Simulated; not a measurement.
## In3Cu under changes of volume

One of the cells (22.521 Å³/atom); the others are scaled copies at fixed shape and fractional positions:

```
In Cu
1.0
     4.48277    0.00000    0.00000
     0.00000    4.48277    0.00000
     0.00000    0.00000    4.48277
In Cu
3 1
Cartesian
  2.2414 2.2414 0.0000
  2.2414 0.0000 2.2414
  0.0000 2.2414 2.2414
  0.0000 0.0000 0.0000
```

The cell comes from a database or a generator and needn't be the stable form of this composition.

- Program: an electronic-structure code
- Functional: LDA
- Potentials or basis: all-electron LAPW, scalar-relativistic
- Basis error allowed: 0.002 eV/atom
- k mesh: 6 × 6 × 6
- Occupations: fermi-dirac, width 0.05 eV
- Spin: no spin polarisation

```csv
volume (Å³/atom),energy over the lowest point (meV/atom),pressure (GPa)
21.169,0.00,-2.1
21.620,7.52,-3.2
22.070,17.95,-4.2
22.521,30.91,-5.0
22.971,46.06,-5.7
23.421,63.05,-6.3
23.872,?,?
```

Q: What does the run at 23.872 Å³/atom give?

A: Energy over the lowest point 81.55 meV/atom; pressure -6.8 GPa.

Worked out: A Birch-Murnaghan fit of order 3 (a polynomial in V^(-2/3)) to the other rows has no minimum within the range. It gives 81.71 meV/atom at 23.872 Å³/atom, against the run's 81.55, and -dE/dV = -6.9 GPa, against -6.8.

Energies are extrapolated to zero smearing.

Run times: 7 timed runs behind this (LDA single point; inputs of 4 atoms) took 9.9 to 12 s of wall time each (median 11 s), on 2 threads of Arm Neoverse V1. Launch command: `dft run input.yaml --threads 2 --pin off --max-ram 8192MiB --backend cpu --events-out ev --progress --plain --runs-dir out`. The hosts were shared, and the program was a development build.
